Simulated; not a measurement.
# MnSe (Fm-3m): local probes and further properties

Aim: for MnSe (Fm-3m) in the cell below, make these runs: field gradients and densities at the nuclei; the cell as listed in the source, atoms relaxed; band edges over the zone; levels beside the band edges.

The COD entry's cell or inner coordinates are ideal or old and differ from later refinements, so a difference from it is no clean test against experiment.

Program: an electronic-structure code. Level of theory: DFT r²SCAN, scalar-relativistic, plane waves, PAW. These are calculated values, not measurements.

## Step 1: Starting point

It takes space group R-3m (No. 166, trigonal). Conventional cell: a = 3.838 Å, b = 3.838 Å, c = 9.379 Å, α = 90.00°, β = 90.00°, γ = 120.00°. Around Mn (site symmetry -3m) lie 6 Se at 2.71 Å. Around Se (site symmetry -3m) lie 6 Mn at 2.71 Å.

Coordinates:

```
CELL_PARAMETERS angstrom
-2.70532 -2.70532 5.41902
-5.41902 -2.70532 2.70532
-2.70532 -5.41902 2.70532
ATOMIC_POSITIONS crystal
Mn 0.00000 0.00000 0.00000
Se 0.25000 0.25000 0.25000
Mn 0.50000 0.50000 0.50000
Se 0.75000 0.75000 0.75000
```

An earlier run at r²SCAN left this cell at 19.938 Å³/atom and -0.04 GPa (8×8×8 mesh). The large moments point both ways and cancel.

## Step 2: Field gradients and densities at the nuclei

input.yaml reads:

```yaml
crystal:
  lattice:
    - [-2.7053226752, -2.7053226752, 5.4190209226]
    - [-5.4190209226, -2.7053226752, 2.7053226752]
    - [-2.7053226752, -5.4190209226, 2.7053226752]
  atoms:
    - { symbol: Mn, position: [0.0, 0.0, 0.0], spin: 4.81 }
    - { symbol: Se, position: [1.2500000001, -0.7499999999, -0.7499999999] }
    - { symbol: Mn, position: [0.5, 0.5, 0.5], spin: -4.81 }
    - { symbol: Se, position: [1.7499999999, -0.2500000001, -0.2500000001] }
basis:
  ecutwfc: 500
  ecutrho_ratio: 4
kpoints:
  mp_grid: { grid: [8, 8, 8] }
hamiltonian:
  xc: r2scan
scf:
  occupations: { method: gaussian, width: 0.05 }
output:
  forces: true
  stress: true
  eigenvalues: true
  populations: true
  efg: { contact_densities: true, quadrupole_moments_barn: { Mn: 0.33 } }
magnetization:
  spin_polarized: true
checkpoint:
  read: start.run
  write: ck
  compress: false
  write_wavefunctions: false
  write_every: 100000
```

It reads its starting density from start.run, saved by an earlier run on this cell.

On the command line:

```sh
$ dft run input.yaml --threads 2 --pin off --max-ram 5120MiB --backend cpu --events-out ev --progress --plain --runs-dir out
```

Log:

```text
Warning: RAYON_NUM_THREADS=2 ignored (pool sized by the plan → 2); use --threads N
basis.fft_grid_basis auto: the FFT boxes are laid along the combinations [[1, 0, -1], [0, 1, -1], [0, 0, 1]] of the cell's own vectors, 3.838, 3.838 and 6.634 Å long. The dense box has 30×30×50 points. Along the cell's own vectors, as sized, it would have 50×50×50, 2.78 times as many. Of the 12 symmetry operations that the crystal satisfies within crystal.symmetry.tolerance (time reversal apart; of a slab, those that keep its plane) the dense box along the cell's own vectors carries 12, and the one as laid loses 8 of those. basis.fft_grid_basis: typed keeps the cell's own vectors: state it where this run's energies or levels are differenced outside the engine with another run's, or held beside a run that keeps those vectors.
Engine: dft, x86_64-unknown-linux-gnu
Pseudopotentials: kind: paw
Pseudopotential: Mn, paw, valence charge 15, recommended cutoff 500 eV (meta_gga), Mn.paw
Pseudopotential: Se, paw, valence charge 16, recommended cutoff 500 eV (meta_gga), Se.paw
Functional definition: r2SCAN
  parameter k0 = 0.174
  parameter k1 = 0.065
  parameter a1 = 4.9479
  exchange = r2scan_x(k0 = k0, k1 = k1, a1 = a1)
  correlation = r2scan_c
scf.n_extra_bands: the run solves 55 bands and not the automatic 43, as the state that it takes up was solved on those
Crystal: 4 atoms, lattice volume = 79.751 Å³
Basis set: ecut = 500 eV, 1973 PW (Γ), FFT grids on a1−a3, a2−a3, a3, exchange–correlation on 120×120×200 points (64 copies of the dense FFT grid, shifted against one another)
Bands: 55, of which v1, the nominal top of the filled ones, is band 31 counted from 1 (30 counted from 0)
Symmetry: 12 space group operations
Space group: R-3m (ITA 166), of the structure as read, at distance tolerance 4.3e-5 Å
Magnetic group: BNS 166.102 (UNI 1332), of the structure as read, at distance tolerance 4.3e-5 Å
k-points: 65 of 512
Non-local potential: Mn, projectors of the file, l = 0: 3, l = 1: 2, l = 2: 3, l = 3: 1
Non-local potential: Se, projectors of the file, l = 0: 2, l = 1: 2, l = 2: 3, l = 3: 1
PAW form: soft (Blöchl's): semilocal exchange-correlation on the pseudo side does not see the compensation charge
PAW frozen core: Mn, regenerated for the run's functional (the file was generated under x = pbe(κ = 0.804, μ = 0.2195149727645171), c = pbe(β = 0.06672455060314922))
PAW frozen core: Se, regenerated for the run's functional (the file was generated under x = pbe(κ = 0.804, μ = 0.2195149727645171), c = pbe(β = 0.06672455060314922))
PAW one-centre angular grid: Mn, 590 points (default); XC on 160 Gauss nodes
PAW one-centre angular grid: Se, 590 points (default); XC on 160 Gauss nodes
Initial density: read from a saved state, or passed on in memory by an earlier SCF of this step, an earlier step, the calling program or the single point that the run made first
Stability of the state it starts from, as read at its close in the collinear treatment: not read, because the mixer in use, unlike msr1, does not test its closes by its own steps (another_mixer); its run was given moments
Starting moments: Σ|m| = 9.62 μB on 2 of 4 sites; this step starts from the density that it was given
Initial wavefunctions: pseudopotential atomic-orbital guess
Functional: x = r2scan, c = r2scan; τ floored in thin density (d = 2e-4 eV/Å³)
the translation (0.5, 0.5, 0.5) carries every atom to within crystal.symmetry.tolerance of an atom of its element with the starting moment reversed, but both spin channels are solved: the run starts from a saved state that isn't shown to keep it, or this solve from the single point that its walk made first
iter 1 solved again at ethr=1.94e-8 eV; its pass at ethr=3.10e-3 eV (dr2=1.20e-5 eV) is discarded
SCF iter   1: F=—  HF=-18767.856419 eV  |F-HF|=—  |Δ(HF+E_count)|=         —  Δρ=6.32e-8 (↑6.24e-8 ↓6.32e-8)  dr2=6.15e-12  dr2_τ=9.04e-14  dr2_m=6.60e-13  M=0.000 μB ∫|m|=9.242 μB  β_m=0.30  ethr=1.94e-8  ⟨swp⟩=6.4  Hψ=53599  notcnv=0  defer=14
eigensolver tolerance schedule: the retry pair's looser diagonalisation over-reported the residual by 1957361.50 of it (diagonalisation noise at an unbounded share of the residual, at the tolerance the schedule requests for it); recorded, not acted on — ethr = c·dr2/N_el stays at c = 1.0e-1
preconditioner: auto → Resta (q_TF=auto, 2.616 Å⁻¹)  ε∞=3.0  [insulator: Δε(μ)=1.513 eV  Ē_g=15.005 eV  σ=0.050 eV  W_gap=1.00  n_scr=28 (ndim 8)  ℏωp=21.2 eV  f_vac=0.003  D(μ)=0.00/eV (n_scr^D=0)  ε∞_Penn≈3.0]
spin=Collinear: Resta preconditioning applied to the charge; magnetization (m = ρ↑ − ρ↓) channel mixes plain (no charge-response kernel on spin).
SCF iter   2: F=-18767.856421 eV  HF=-18767.856421 eV  |F-HF|=0.00e0  |Δ(HF+E_count)|=   1.73e-6  Δρ=5.71e-8 (↑5.71e-8 ↓5.50e-8)  dr2=6.16e-12  dr2_τ=2.08e-13  dr2_m=4.74e-13  M=0.000 μB ∫|m|=9.242 μB  ethr=1.00e-12  ⟨swp⟩=8.8  Hψ=26363  notcnv=0
SCF 1 converged in 2 iterations: F = -18767.856421 eV  dr2 = 6.16e-12
this state was not tested for a lower state beside it, because the mixer in use, unlike msr1, does not test its closes by its own steps (another_mixer; see scf.mixing.algorithm and scf.lower_state_search)
SCF converged after 2 iterations
Magnetization: 0.0000 μB (31.0000 up, 31.0000 down)
Absolute magnetization: 9.2470 μB (∫|ρ↑−ρ↓|, with the PAW one-centre terms)
Spin contamination: 4.8449 ħ² per cell (⟨S²⟩ above its minimum at these occupations)
Per-site moments (μB) at R_I (Å): [(4.371821734373045, 1.118537462693635), (2.7144948828064093e-11, 1.1185374626936355), (-4.3718217347955175, 1.1185374635857026), (2.7145092612975732e-11, 1.118537462693635)]
Free energy (F): -18767.856421 eV
Harris-Foulkes:  -18767.856421 eV  (|F-HF|=0.00e0)
Internal energy: -18767.856421 eV  (E = F + TS)
E sigma→0 (E₀):  -18767.856421 eV
Fermi energy:    11.401733 eV
--- Per-component energies (eV) ---
  E_band       = -1346.417998
  E_kinetic    = 837.985107
  E_local      = -8789.482629  (includes V_loc(G=0)·N_el)
  E_nonlocal   = -679.200250
  E_hartree    = 4011.127059
  E_xc         = -411.262699
  E_vxc        = -526.245352  (∫ρ·V_xc dr)
  E_paw        = -6488.526641  (= ΣΔE_a)
  E_vpaw       = -243.191249  (= ΣTr[D̂ρ^β])
  E_aug_tail   = -0.000438  (compensation charges beyond the density's cutoff)
  E_vtau       = 31.462547  (kinetic-family band-sum trace: ∫τ·v_τ [+ j·A + Jᵃ·Aᵃ] dr)
  E_ewald      = -7244.400302
  E_core_change = -4.095627  (= ΣΔE_core)
  E_smearing   = -0.000000  (= −TS)
  E_closure    = 0.000000  (closes the sum)
  Σ components = -18767.856421   (vs F -18767.856421, Δ=0.00e0)
--- Forces (eV/Å), atoms counted from 1 ---
  atom   1  Mn     0.00000000     0.00000000     0.00000000
  atom   2  Se     0.00000004     0.00000004    -0.00000004
  atom   3  Mn     0.00000000     0.00000000    -0.00000000
  atom   4  Se    -0.00000004    -0.00000004     0.00000004
  max |Σ_I F_I| component: 0.00e0 eV/Å
--- Stress (GPa, compression-positive) ---
       -0.040579      -0.003291       0.003291
       -0.003291      -0.040579       0.003291
        0.003291       0.003291      -0.040579
  P = ⅓ Tr σ = -0.0406 GPa (-0.406 kbar)
--- PAW observables at the nuclei: V_zz in 10²¹ V/m², potentials from the cell's mean, atoms counted from 1 ---
  atom   1  Mn V_zz =    -0.070643   η = 0.0000   by run symmetry: allowed   C_q = -0.5637 MHz
            electrostatic potential = -3029.515809 V   contact ρ = 87689.866052 e/Å³   contact ρ_s (e/Å³): all electrons -3.221800, valence +6.611140
  atom   2  Se V_zz =    -0.633939   η = 0.0000   by run symmetry: allowed
            electrostatic potential = -4712.909544 V   contact ρ = 262650.575804 e/Å³   contact ρ_s (e/Å³): all electrons +0.000000, valence +0.000000
  atom   3  Mn V_zz =    -0.070643   η = 0.0000   by run symmetry: allowed   C_q = -0.5637 MHz
            electrostatic potential = -3029.515810 V   contact ρ = 87689.866052 e/Å³   contact ρ_s (e/Å³): all electrons +3.221800, valence -6.611140
  atom   4  Se V_zz =    -0.633939   η = 0.0000   by run symmetry: allowed
            electrostatic potential = -4712.909544 V   contact ρ = 262650.575804 e/Å³   contact ρ_s (e/Å³): all electrons +0.000000, valence +0.000000
--- Band table (eV; the first three rows and the last of 130) ---
  k-point 0 ↑: bands = ["-74.4853", "-68.3219", "-41.9803", "-41.9768", "-41.9768", "-37.3792", "-37.3792", "-37.3786", "-37.3786", "-37.3717", "-37.3717", "-37.3712", "-37.3712", "-37.3697", "-37.3695", "-35.8399", "-35.8399", "-35.8339", "-3.7947", "-2.5705", "4.4570", "6.5083", "6.5083", "7.4088", "7.4088", "7.6239", "9.5200", "9.5200", "9.7116", "9.7116", "9.7394", "12.7763", "12.7763", "12.8334", "13.4720", "14.0609", "14.0609", "14.4446", "16.9792", "16.9792", "20.3888", "20.5179", "20.5179", "20.8951", "21.5425", "23.2364", "23.2682", "23.2682", "23.7298", "24.0787", "24.0787", "24.9612", "24.9612", "27.5264", "28.0061"]
  k-point 1 ↑: bands = ["-74.4853", "-68.3218", "-41.9802", "-41.9773", "-41.9770", "-37.3793", "-37.3792", "-37.3786", "-37.3785", "-37.3717", "-37.3717", "-37.3712", "-37.3712", "-37.3696", "-37.3694", "-35.8409", "-35.8401", "-35.8336", "-3.6626", "-2.5335", "4.6622", "6.4211", "6.5398", "7.2871", "7.3584", "7.5982", "8.5169", "9.0905", "9.2839", "9.7493", "10.0920", "12.7228", "12.8327", "12.9440", "13.4806", "13.8372", "14.5326", "15.3135", "16.9335", "17.6343", "19.4030", "20.3051", "20.3403", "20.9074", "20.9899", "22.7805", "23.0570", "23.5181", "24.0706", "24.2595", "25.2311", "25.3490", "26.4997", "27.0791", "28.9389"]
  k-point 2 ↑: bands = ["-74.4852", "-68.3217", "-41.9801", "-41.9784", "-41.9773", "-37.3792", "-37.3791", "-37.3788", "-37.3783", "-37.3717", "-37.3715", "-37.3713", "-37.3711", "-37.3695", "-37.3693", "-35.8432", "-35.8406", "-35.8330", "-3.3071", "-2.4457", "5.1881", "6.2054", "6.4794", "6.5834", "7.3079", "7.4928", "7.7444", "8.2882", "8.8084", "9.7782", "9.8398", "12.5351", "12.9272", "13.2252", "13.4577", "13.5579", "15.2621", "16.3002", "17.7481", "18.3011", "18.6694", "18.9850", "20.0551", "20.1101", "21.1173", "23.3453", "23.4258", "23.7034", "23.9805", "26.3323", "26.4389", "27.1610", "28.8737", "29.1597", "30.5779"]
  k-point 64 ↓: bands = ["-74.4853", "-68.3219", "-41.9803", "-41.9768", "-41.9768", "-37.3796", "-37.3796", "-37.3783", "-37.3783", "-37.3715", "-37.3715", "-37.3714", "-37.3714", "-37.3696", "-37.3695", "-35.8399", "-35.8399", "-35.8339", "-3.2699", "-3.2521", "6.0312", "6.6192", "6.6192", "6.7455", "7.4169", "7.4169", "8.0580", "8.6592", "8.6592", "10.6456", "10.6456", "12.6698", "12.7067", "12.7067", "13.7084", "13.7084", "15.1377", "15.7120", "18.5690", "18.7914", "18.7914", "19.0364", "19.0364", "19.4264", "21.9982", "21.9982", "22.1259", "22.4279", "22.5628", "22.5628", "27.0676", "27.1603", "29.1935", "29.1935", "29.5802"]
--- Löwdin populations: 4 sites ---
  site symbol       q [e]    m [muB]
     0     Mn     13.9112     4.5627
     1     Se     16.9723    -0.0000
     2     Mn     13.9112    -4.5627
     3     Se     16.9723    -0.0000
  spilling = 0.003758 (of n_electrons = 62.000000)
```

Run time: 22 s. Hardware: 2 threads of Intel Xeon Platinum 8488C (Sapphire Rapids), shared host; peak memory 1 GiB.

In short: volume 19.938 Å³/atom, pressure -0.04 GPa, gap on the mesh 1.51 eV, moments in the atoms' spheres Mn 4.37, -4.37 μB.

```
site  Vzz (10²¹ V/m²)     η  isotope  CQ (MHz)
 Mn1           -0.071  0.00     55Mn     -0.56
 Se2           -0.634  0.00        -         -
 Mn3           -0.071  0.00     55Mn     -0.56
 Se4           -0.634  0.00        -         -
```

(Part 1 of 4 ends here.)
